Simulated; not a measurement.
# ZrOs3: energies, forces and stress near the listed structure

A set of self-consistent runs on ZrOs3 under moves of single atoms, further strains and shifts, distortions that keep the symmetry, to map its energy surface near the listed cell.

Method: DFT PBE, scalar-relativistic, plane waves, PAW.

## 1. Starting point

It takes space group Pm-3m (No. 221, cubic). Conventional cell: a = 3.997 Å, b = 3.997 Å, c = 3.997 Å, α = 90.00°, β = 90.00°, γ = 90.00°. Zr (site symmetry m-3m) has 12 Os at 2.83 Å as nearest neighbours. Around Os (site symmetry 4/mmm) lie 4 Zr at 2.83 Å and 8 Os at 2.83 Å.

As a file:

```
Zr Os
1.0
     3.99659    0.00000    0.00000
     0.00000    3.99659    0.00000
     0.00000    0.00000    3.99659
Zr Os
1 3
Direct
  0.00000 0.00000 0.00000
  0.50000 0.50000 0.00000
  0.50000 0.00000 0.50000
  0.00000 0.50000 0.50000
```

The structure comes from the Materials Project (structure only).

## 2. A change within the space group

Against the listed cell: strain xx, yy, zz, yz, xz, xy = -3.8, -3.8, -3.8, +0.0, +0.0, +0.0 %.

Input file input.yaml:

```yaml
crystal:
  lattice:
    - [3.8451563186, 0.0, 0.0]
    - [0.0, 3.8451563186, 0.0]
    - [0.0, 0.0, 3.8451563186]
  atoms:
    - { symbol: Zr, position: [0.0, 0.0, 0.0] }
    - { symbol: Os, position: [0.5, 0.5, 0.0] }
    - { symbol: Os, position: [0.5, 0.0, 0.5] }
    - { symbol: Os, position: [0.0, 0.5, 0.5] }
basis:
  ecutwfc: 420
kpoints:
  mp_grid: { grid: [10, 10, 10] }
hamiltonian:
  xc: pbe
scf:
  occupations: { method: gaussian, width: 0.1 }
output:
  forces: true
  stress: true
  eigenvalues: true
```

The run is started by

```console
> dft run input.yaml --threads 1 --pin off --max-ram 1331MiB --backend cpu --events-out ev --progress --plain --runs-dir out
```

Standard output (excerpt; [...] marks lines left out):

```text
Warning: RAYON_NUM_THREADS=1 ignored (pool sized by the plan → 1); use --threads N
[...]
Pseudopotentials: kind: paw
Pseudopotential: Zr, paw, valence charge 12, recommended cutoff 420 eV (normal), Zr.paw
Pseudopotential: Os, paw, valence charge 16, recommended cutoff 420 eV (normal), Os.paw
Functional definition: PBE
[...]
Crystal: 4 atoms, lattice volume = 56.852 Å³
Basis set: ecut = 420 eV, 1141 PW (Γ), exchange–correlation on 54×54×54 points (8 copies of the dense FFT grid, shifted against one another)
Bands: 36, of which v1, the nominal top of the filled ones, is band 30 counted from 1 (29 counted from 0)
Symmetry: 48 space group operations
Space group: Pm-3m (ITA 221), of the structure as read, at distance tolerance 3.8e-5 Å
k-points: 56 of 1000
[...]
SCF iter   1: F=—  HF=-38336.875456 eV  |F-HF|=—  |Δ(HF+E_count)|=         —  Δρ=8.10e-3  dr2=4.53e-2  ethr=1.77e-3  ⟨swp⟩=5.0  Hψ=6650  notcnv=0
[...]
SCF iter   6: F=-38336.868784 eV  HF=-38336.868784 eV  |F-HF|=2.49e-9  |Δ(HF+E_count)|=   3.70e-8  Δρ=3.05e-6  dr2=5.46e-9  ethr=1.67e-10  ⟨swp⟩=6.2  Hψ=7104  notcnv=0
[...]
SCF converged after 6 iterations
Free energy (F): -38336.868784 eV
[...]
E sigma→0 (E₀):  -38336.858803 eV
Entropy (-TS):   -0.019962 eV (-4.990 meV/atom)
Fermi energy:    24.635678 eV
[...]
--- Forces (eV/Å), atoms counted from 1 ---
  atom   1  Zr     0.00000000     0.00000000     0.00000000
  atom   2  Os    -0.00000000    -0.00000000     0.00000000
  atom   3  Os     0.00000000    -0.00000000     0.00000000
  atom   4  Os     0.00000000     0.00000000     0.00000000
[...]
--- Stress (GPa, compression-positive) ---
       37.781579      -0.000000       0.000000
       -0.000000      37.781579       0.000000
        0.000000       0.000000      37.781579
  P = ⅓ Tr σ = 37.7816 GPa (377.816 kbar)
--- Band table (eV; the first three rows and the last of 56) ---
[...]
```

It took 9.4 s on 1 thread of an x86-64 CPU, shared host; peak memory 0.41 GiB.

## 3. A distortion that keeps the symmetry

What differs from the listed cell: strain xx, yy, zz, yz, xz, xy = +0.1, +0.1, +0.1, +0.0, +0.0, +0.0 %.

input.yaml: that of step 2 with these lines changed.

```diff
@@ -2,5 +2,5 @@
   lattice:
-    - [3.8451563186, 0.0, 0.0]
-    - [0.0, 3.8451563186, 0.0]
-    - [0.0, 0.0, 3.8451563186]
+    - [4.0022621535, 0.0, 0.0]
+    - [0.0, 4.0022621535, 0.0]
+    - [0.0, 0.0, 4.0022621535]
   atoms:
```

The run is started by

```console
> dft run input.yaml --threads 1 --pin off --max-ram 1331MiB --backend cpu --events-out ev --progress --plain --runs-dir out
```

Standard output (excerpt; [...] marks lines left out):

```text
Warning: RAYON_NUM_THREADS=1 ignored (pool sized by the plan → 1); use --threads N
[...]
Pseudopotentials: kind: paw
Pseudopotential: Zr, paw, valence charge 12, recommended cutoff 420 eV (normal), Zr.paw
Pseudopotential: Os, paw, valence charge 16, recommended cutoff 420 eV (normal), Os.paw
Functional definition: PBE
[...]
Crystal: 4 atoms, lattice volume = 64.109 Å³
Basis set: ecut = 420 eV, 1237 PW (Γ), exchange–correlation on 54×54×54 points (8 copies of the dense FFT grid, shifted against one another)
Bands: 36, of which v1, the nominal top of the filled ones, is band 30 counted from 1 (29 counted from 0)
Symmetry: 48 space group operations
Space group: Pm-3m (ITA 221), of the structure as read, at distance tolerance 4.0e-5 Å
k-points: 56 of 1000
[...]
SCF iter   1: F=—  HF=-38337.555452 eV  |F-HF|=—  |Δ(HF+E_count)|=         —  Δρ=6.97e-3  dr2=3.77e-2  ethr=1.77e-3  ⟨swp⟩=4.6  Hψ=6336  notcnv=0
[...]
the search or the solves at the SCF's close seem to have found levels that the self-consistency loop had missed (the run counts 1). By its estimate they hold under 1e-12 electrons; where the run keeps them, the occupations were computed again with them
[...]
SCF converged after 6 iterations
Free energy (F): -38337.551932 eV
[...]
E sigma→0 (E₀):  -38337.538473 eV
Entropy (-TS):   -0.026920 eV (-6.730 meV/atom)
Fermi energy:    21.392511 eV
[...]
--- Forces (eV/Å), atoms counted from 1 ---
  atom   1  Zr     0.00000000     0.00000000     0.00000000
  atom   2  Os     0.00000000    -0.00000000    -0.00000000
  atom   3  Os    -0.00000000    -0.00000000     0.00000000
  atom   4  Os     0.00000000    -0.00000000    -0.00000000
[...]
--- Stress (GPa, compression-positive) ---
       -3.326514       0.000000       0.000000
        0.000000      -3.326514       0.000000
        0.000000       0.000000      -3.326514
  P = ⅓ Tr σ = -3.3265 GPa (-33.265 kbar)
--- Band table (eV; the first three rows and the last of 56) ---
[...]
```

It took 14 s on 1 thread of an x86-64 CPU, shared host; peak memory 0.42 GiB.

## 4. A change within the space group

Against the listed cell: strain xx, yy, zz, yz, xz, xy = -2.8, -2.8, -2.8, +0.0, +0.0, +0.0 %.

input.yaml: that of step 3 with these lines changed.

```diff
@@ -2,5 +2,5 @@
   lattice:
-    - [4.0022621535, 0.0, 0.0]
-    - [0.0, 4.0022621535, 0.0]
-    - [0.0, 0.0, 4.0022621535]
+    - [3.8842429394, 0.0, 0.0]
+    - [0.0, 3.8842429394, 0.0]
+    - [0.0, 0.0, 3.8842429394]
   atoms:
@@ -22 +22,2 @@
   eigenvalues: true
+  populations: true
```

The run is started by

```console
> dft run input.yaml --threads 1 --pin off --max-ram 1331MiB --backend cpu --events-out ev --progress --plain --runs-dir out
```

Standard output (excerpt; [...] marks lines left out):

```text
Warning: RAYON_NUM_THREADS=1 ignored (pool sized by the plan → 1); use --threads N
[...]
Pseudopotentials: kind: paw
Pseudopotential: Zr, paw, valence charge 12, recommended cutoff 420 eV (normal), Zr.paw
Pseudopotential: Os, paw, valence charge 16, recommended cutoff 420 eV (normal), Os.paw
Functional definition: PBE
[...]
Crystal: 4 atoms, lattice volume = 58.603 Å³
Basis set: ecut = 420 eV, 1189 PW (Γ), exchange–correlation on 54×54×54 points (8 copies of the dense FFT grid, shifted against one another)
Bands: 36, of which v1, the nominal top of the filled ones, is band 30 counted from 1 (29 counted from 0)
Symmetry: 48 space group operations
Space group: Pm-3m (ITA 221), of the structure as read, at distance tolerance 3.9e-5 Å
k-points: 56 of 1000
[...]
SCF iter   1: F=—  HF=-38337.218361 eV  |F-HF|=—  |Δ(HF+E_count)|=         —  Δρ=7.78e-3  dr2=4.45e-2  ethr=1.77e-3  ⟨swp⟩=4.9  Hψ=6583  notcnv=0
[...]
SCF converged after 6 iterations
Free energy (F): -38337.212222 eV
[...]
E sigma→0 (E₀):  -38337.201400 eV
Entropy (-TS):   -0.021643 eV (-5.411 meV/atom)
Fermi energy:    23.783127 eV
[...]
--- Forces (eV/Å), atoms counted from 1 ---
  atom   1  Zr    -0.00000000     0.00000000     0.00000000
  atom   2  Os     0.00000000    -0.00000000     0.00000000
  atom   3  Os     0.00000000    -0.00000000     0.00000000
  atom   4  Os     0.00000000    -0.00000000     0.00000000
[...]
--- Stress (GPa, compression-positive) ---
       25.371223       0.000000       0.000000
        0.000000      25.371223       0.000000
        0.000000       0.000000      25.371223
  P = ⅓ Tr σ = 25.3712 GPa (253.712 kbar)
--- Band table (eV; the first three rows and the last of 56) ---
[...]
--- Löwdin populations: 4 sites ---
  site symbol       q [e]
     0     Zr     12.0802
     1     Os     15.8110
     2     Os     15.8110
     3     Os     15.8110
  spilling = 0.008116 (of n_electrons = 60.000000)
```

Wall time 13 s (1 thread of an x86-64 CPU, shared host); peak memory 0.4 GiB.

By site:

```
atom  Löwdin electrons
 Zr1             12.08
 Os2             15.81
 Os3             15.81
 Os4             15.81
```

The Löwdin counts miss 0.49 of the 60 electrons, which the atomic orbitals do not span, so they are no charges.

## 5. A single atom displaced

Against the listed cell: atom 2 (Os) moved by 0.09 Å.

Input file input.yaml:

```yaml
crystal:
  lattice:
    - [3.996587, 0.0, 0.0]
    - [0.0, 3.996587, 0.0]
    - [0.0, 0.0, 3.996587]
  atoms:
    - { symbol: Zr, position: [0.0, 0.0, 0.0] }
    - { symbol: Os, position: [0.5199470198, 0.501223544, 0.0103763536] }
    - { symbol: Os, position: [0.5, 0.0, 0.5] }
    - { symbol: Os, position: [0.0, 0.5, 0.5] }
basis:
  ecutwfc: 420
kpoints:
  mp_grid: { grid: [10, 10, 10] }
hamiltonian:
  xc: pbe
scf:
  occupations: { method: gaussian, width: 0.1 }
output:
  forces: true
  stress: true
  eigenvalues: true
```

The run is started by

```console
> dft run input.yaml --threads 1 --pin off --max-ram 1331MiB --backend cpu --events-out ev --progress --plain --runs-dir out
```

Standard output (excerpt; [...] marks lines left out):

```text
Warning: RAYON_NUM_THREADS=1 ignored (pool sized by the plan → 1); use --threads N
[...]
Pseudopotentials: kind: paw
Pseudopotential: Zr, paw, valence charge 12, recommended cutoff 420 eV (normal), Zr.paw
Pseudopotential: Os, paw, valence charge 16, recommended cutoff 420 eV (normal), Os.paw
Functional definition: PBE
[...]
Crystal: 4 atoms, lattice volume = 63.836 Å³
Basis set: ecut = 420 eV, 1237 PW (Γ), exchange–correlation on 54×54×54 points (8 copies of the dense FFT grid, shifted against one another)
Bands: 36, of which v1, the nominal top of the filled ones, is band 30 counted from 1 (29 counted from 0)
Symmetry: 1 space group operations
Space group: P1 (ITA 1), of the structure as read, at distance tolerance 4.0e-5 Å
k-points: 504 of 1000 (time reversal used)
[...]
SCF iter   1: F=—  HF=-38337.529276 eV  |F-HF|=—  |Δ(HF+E_count)|=         —  Δρ=7.10e-3  dr2=3.85e-2  ethr=1.77e-3  ⟨swp⟩=4.6  Hψ=57593  notcnv=0
[...]
SCF iter   6: F=-38337.525533 eV  HF=-38337.525533 eV  |F-HF|=3.42e-10  |Δ(HF+E_count)|=   2.11e-9  Δρ=2.03e-6  dr2=1.93e-9  ethr=1.46e-10  ⟨swp⟩=3.9  Hψ=60495  notcnv=0
[...]
SCF converged after 6 iterations
Free energy (F): -38337.525533 eV
[...]
E sigma→0 (E₀):  -38337.512442 eV
Entropy (-TS):   -0.026183 eV (-6.546 meV/atom)
Fermi energy:    21.504901 eV
[...]
--- Forces (eV/Å), atoms counted from 1 ---
  atom   1  Zr     0.55420611     0.03444740    -0.08224315
  atom   2  Os    -0.70275041    -0.04375268    -0.13541297
  atom   3  Os    -0.06273407     0.01303282     0.10578240
  atom   4  Os     0.21127500    -0.00372790     0.11187382
[...]
--- Stress (GPa, compression-positive) ---
       -1.762344       0.038130       0.182033
        0.038130      -1.617779       0.012559
        0.182033       0.012559      -1.871016
  P = ⅓ Tr σ = -1.7504 GPa (-17.504 kbar)
--- Band table (eV; the first three rows and the last of 504) ---
[...]
```

It took 2.4 min on 1 thread of an x86-64 CPU, shared host; peak memory 1 GiB.

Sizes of the forces (eV/Å): Zr1 0.56, Os2 0.72, Os3 0.12, Os4 0.24.

## 6. A distortion of lower symmetry

What differs from the listed cell: strain xx, yy, zz, yz, xz, xy = -0.2, -0.2, -0.2, +6.0, -6.0, +6.0 %; atoms moved by 0.06 Å root mean square, at most 0.07 Å.

Input file input.yaml:

```yaml
crystal:
  lattice:
    - [3.988593826, 0.23979522, -0.23979522]
    - [0.23979522, 3.988593826, 0.23979522]
    - [-0.23979522, 0.23979522, 3.988593826]
  atoms:
    - { symbol: Zr, position: [-0.0100820128, 0.0100820128, -0.0100820128] }
    - { symbol: Os, position: [0.4952935426, 0.4868020825, 0.0015905526] }
    - { symbol: Os, position: [0.5131979175, -0.0015905526, 0.4952935426] }
    - { symbol: Os, position: [0.0015905526, 0.5047064574, 0.5131979175] }
basis:
  ecutwfc: 420
kpoints:
  mp_grid: { grid: [9, 9, 9] }
hamiltonian:
  xc: pbe
scf:
  occupations: { method: gaussian, width: 0.1 }
output:
  forces: true
  stress: true
  eigenvalues: true
```

The run is started by

```console
> dft run input.yaml --threads 1 --pin off --max-ram 1331MiB --backend cpu --events-out ev --progress --plain --runs-dir out
```

Standard output (excerpt; [...] marks lines left out):

```text
Warning: RAYON_NUM_THREADS=1 ignored (pool sized by the plan → 1); use --threads N
[...]
Pseudopotentials: kind: paw
Pseudopotential: Zr, paw, valence charge 12, recommended cutoff 420 eV (normal), Zr.paw
Pseudopotential: Os, paw, valence charge 16, recommended cutoff 420 eV (normal), Os.paw
Functional definition: PBE
[...]
Crystal: 4 atoms, lattice volume = 62.738 Å³
Basis set: ecut = 420 eV, 1225 PW (Γ), exchange–correlation on 54×54×54 points (8 copies of the dense FFT grid, shifted against one another)
Bands: 36, of which v1, the nominal top of the filled ones, is band 30 counted from 1 (29 counted from 0)
Symmetry: 3 space group operations
Space group: R3 (ITA 146), of the structure as read, at distance tolerance 4.0e-5 Å
k-points: 125 of 729 (time reversal used)
[...]
SCF iter   1: F=—  HF=-38336.325144 eV  |F-HF|=—  |Δ(HF+E_count)|=         —  Δρ=6.55e-3  dr2=1.71e-2  ethr=1.77e-3  ⟨swp⟩=4.9  Hψ=14839  notcnv=0
[...]
SCF iter   6: F=-38336.323594 eV  HF=-38336.323594 eV  |F-HF|=1.47e-9  |Δ(HF+E_count)|=  3.57e-10  Δρ=3.05e-6  dr2=5.69e-9  ethr=1.67e-10  ⟨swp⟩=5.7  Hψ=14159  notcnv=0
[...]
SCF converged after 6 iterations
Free energy (F): -38336.323594 eV
[...]
E sigma→0 (E₀):  -38336.307801 eV
Entropy (-TS):   -0.031585 eV (-7.896 meV/atom)
Fermi energy:    22.287473 eV
[...]
--- Forces (eV/Å), atoms counted from 1 ---
  atom   1  Zr     0.94651263    -0.94651263     0.94651263
  atom   2  Os    -0.21371537     0.81449994     0.08170741
  atom   3  Os    -0.81449994    -0.08170741    -0.21371537
  atom   4  Os     0.08170741     0.21371537    -0.81449994
[...]
--- Stress (GPa, compression-positive) ---
       12.947839     -13.151424      13.151424
      -13.151424      12.947839     -13.151424
       13.151424     -13.151424      12.947839
  P = ⅓ Tr σ = 12.9478 GPa (129.478 kbar)
--- Band table (eV; the first three rows and the last of 125) ---
[...]
```

Wall time 36 s (1 thread of an x86-64 CPU, shared host); peak memory 0.49 GiB.

Sizes of the forces (eV/Å): Zr1 1.64, Os2 0.85, Os3 0.85, Os4 0.85.

## 7. A change within the space group

What differs from the listed cell: strain xx, yy, zz, yz, xz, xy = +1.5, +1.5, +1.5, +0.0, +0.0, +0.0 %.

Input file input.yaml:

```yaml
crystal:
  lattice:
    - [4.0570553613, 0.0, 0.0]
    - [0.0, 4.0570553613, 0.0]
    - [0.0, 0.0, 4.0570553613]
  atoms:
    - { symbol: Zr, position: [0.0, 0.0, 0.0] }
    - { symbol: Os, position: [0.5, 0.5, 0.0] }
    - { symbol: Os, position: [0.5, 0.0, 0.5] }
    - { symbol: Os, position: [0.0, 0.5, 0.5] }
basis:
  ecutwfc: 420
kpoints:
  mp_grid: { grid: [10, 10, 10] }
hamiltonian:
  xc: pbe
scf:
  occupations: { method: gaussian, width: 0.1 }
output:
  forces: true
  stress: true
  eigenvalues: true
```

The run is started by

```console
> dft run input.yaml --threads 1 --pin off --max-ram 1331MiB --backend cpu --events-out ev --progress --plain --runs-dir out
```

Standard output (excerpt; [...] marks lines left out):

```text
Warning: RAYON_NUM_THREADS=1 ignored (pool sized by the plan → 1); use --threads N
[...]
Pseudopotentials: kind: paw
Pseudopotential: Zr, paw, valence charge 12, recommended cutoff 420 eV (normal), Zr.paw
Pseudopotential: Os, paw, valence charge 16, recommended cutoff 420 eV (normal), Os.paw
Functional definition: PBE
[...]
Crystal: 4 atoms, lattice volume = 66.778 Å³
Basis set: ecut = 420 eV, 1309 PW (Γ), exchange–correlation on 60×60×60 points (8 copies of the dense FFT grid, shifted against one another)
Bands: 36, of which v1, the nominal top of the filled ones, is band 30 counted from 1 (29 counted from 0)
Symmetry: 48 space group operations
Space group: Pm-3m (ITA 221), of the structure as read, at distance tolerance 4.1e-5 Å
k-points: 56 of 1000
[...]
SCF iter   1: F=—  HF=-38337.415615 eV  |F-HF|=—  |Δ(HF+E_count)|=         —  Δρ=6.80e-3  dr2=3.36e-2  ethr=1.77e-3  ⟨swp⟩=4.3  Hψ=6283  notcnv=0
[...]
SCF iter   6: F=-38337.412667 eV  HF=-38337.412667 eV  |F-HF|=3.56e-9  |Δ(HF+E_count)|=   1.18e-8  Δρ=3.41e-6  dr2=9.70e-9  ethr=1.67e-10  ⟨swp⟩=5.8  Hψ=6757  notcnv=0
[...]
SCF converged after 6 iterations
Free energy (F): -38337.412667 eV
[...]
E sigma→0 (E₀):  -38337.398307 eV
Entropy (-TS):   -0.028720 eV (-7.180 meV/atom)
Fermi energy:    20.371220 eV
[...]
--- Forces (eV/Å), atoms counted from 1 ---
  atom   1  Zr    -0.00000000     0.00000000     0.00000000
  atom   2  Os     0.00000000    -0.00000000     0.00000000
  atom   3  Os     0.00000000    -0.00000000     0.00000000
  atom   4  Os     0.00000000     0.00000000     0.00000000
[...]
--- Stress (GPa, compression-positive) ---
      -13.016227       0.000000      -0.000000
       -0.000000     -13.016227       0.000000
        0.000000       0.000000     -13.016227
  P = ⅓ Tr σ = -13.0162 GPa (-130.162 kbar)
--- Band table (eV; the first three rows and the last of 56) ---
[...]
```

It took 11 s on 1 thread of an x86-64 CPU, shared host; peak memory 0.43 GiB.

## 8. A change within the space group

Against the listed cell: strain xx, yy, zz, yz, xz, xy = -1.4, -1.4, -1.4, +0.0, +0.0, +0.0 %.

input.yaml: that of step 7 with these lines changed.

```diff
@@ -2,5 +2,5 @@
   lattice:
-    - [4.0570553613, 0.0, 0.0]
-    - [0.0, 4.0570553613, 0.0]
-    - [0.0, 0.0, 4.0570553613]
+    - [3.9397954987, 0.0, 0.0]
+    - [0.0, 3.9397954987, 0.0]
+    - [0.0, 0.0, 3.9397954987]
   atoms:
```

The run is started by

```console
> dft run input.yaml --threads 1 --pin off --max-ram 1331MiB --backend cpu --events-out ev --progress --plain --runs-dir out
```

Standard output (excerpt; [...] marks lines left out):

```text
Warning: RAYON_NUM_THREADS=1 ignored (pool sized by the plan → 1); use --threads N
[...]
Pseudopotentials: kind: paw
Pseudopotential: Zr, paw, valence charge 12, recommended cutoff 420 eV (normal), Zr.paw
Pseudopotential: Os, paw, valence charge 16, recommended cutoff 420 eV (normal), Os.paw
Functional definition: PBE
[...]
Crystal: 4 atoms, lattice volume = 61.153 Å³
Basis set: ecut = 420 eV, 1213 PW (Γ), exchange–correlation on 54×54×54 points (8 copies of the dense FFT grid, shifted against one another)
Bands: 36, of which v1, the nominal top of the filled ones, is band 30 counted from 1 (29 counted from 0)
Symmetry: 48 space group operations
Space group: Pm-3m (ITA 221), of the structure as read, at distance tolerance 3.9e-5 Å
k-points: 56 of 1000
[...]
SCF iter   1: F=—  HF=-38337.497077 eV  |F-HF|=—  |Δ(HF+E_count)|=         —  Δρ=7.35e-3  dr2=4.20e-2  ethr=1.77e-3  ⟨swp⟩=4.9  Hψ=6481  notcnv=0
[...]
SCF iter   6: F=-38337.492346 eV  HF=-38337.492346 eV  |F-HF|=1.62e-9  |Δ(HF+E_count)|=   1.64e-8  Δρ=2.30e-6  dr2=3.41e-9  ethr=1.67e-10  ⟨swp⟩=6.0  Hψ=6657  notcnv=0
[...]
SCF converged after 6 iterations
Free energy (F): -38337.492346 eV
[...]
E sigma→0 (E₀):  -38337.480187 eV
Entropy (-TS):   -0.024317 eV (-6.079 meV/atom)
Fermi energy:    22.624375 eV
[...]
--- Forces (eV/Å), atoms counted from 1 ---
  atom   1  Zr     0.00000000     0.00000000     0.00000000
  atom   2  Os    -0.00000000     0.00000000    -0.00000000
  atom   3  Os     0.00000000    -0.00000000    -0.00000000
  atom   4  Os     0.00000000    -0.00000000    -0.00000000
[...]
--- Stress (GPa, compression-positive) ---
       10.372430       0.000000       0.000000
        0.000000      10.372430       0.000000
       -0.000000       0.000000      10.372430
  P = ⅓ Tr σ = 10.3724 GPa (103.724 kbar)
--- Band table (eV; the first three rows and the last of 56) ---
[...]
```

It took 12 s on 1 thread of an x86-64 CPU, shared host; peak memory 0.41 GiB.

## 9. All points side by side

| step | case | energy (meV/atom) | pressure (GPa) | largest force (eV/Å) | gap on the mesh (eV) |
| --- | --- | --- | --- | --- | --- |
| 2 | a change within the space group | +0.0 | 37.8 | 0.00 | 0.00 |
| 3 | a distortion that keeps the symmetry | -169.9 | -3.3 | 0.00 | 0.00 |
| 4 | a change within the space group | -85.6 | 25.4 | 0.00 | 0.00 |
| 5 | a single atom displaced | -163.4 | -1.8 | 0.72 | 0.00 |
| 6 | a distortion of lower symmetry | +137.8* | 12.9 | 1.64 | 0.00 |
| 7 | a change within the space group | -134.9 | -13.0 | 0.00 | 0.00 |
| 8 | a change within the space group | -155.3 | 10.4 | 0.00 | 0.00 |

Energies are counted from step 2, with the smearing taken to zero; a star marks another k mesh, which can shift energies by itself, so starred rows don't rank against the others. A gap of 0.00 means none on the mesh at this level.

What this shows: Among the distorted cells of the listed formula and level the largest force, 1.64 eV/Å, acts on Zr1 in step 6. The pressure is 37.8 GPa in the smallest cell and -13.0 GPa in the largest; between them shape and moved atoms count too. The distorted cells of the listed formula and level show no gap on the mesh. The runs treat Os without spin-orbit coupling.
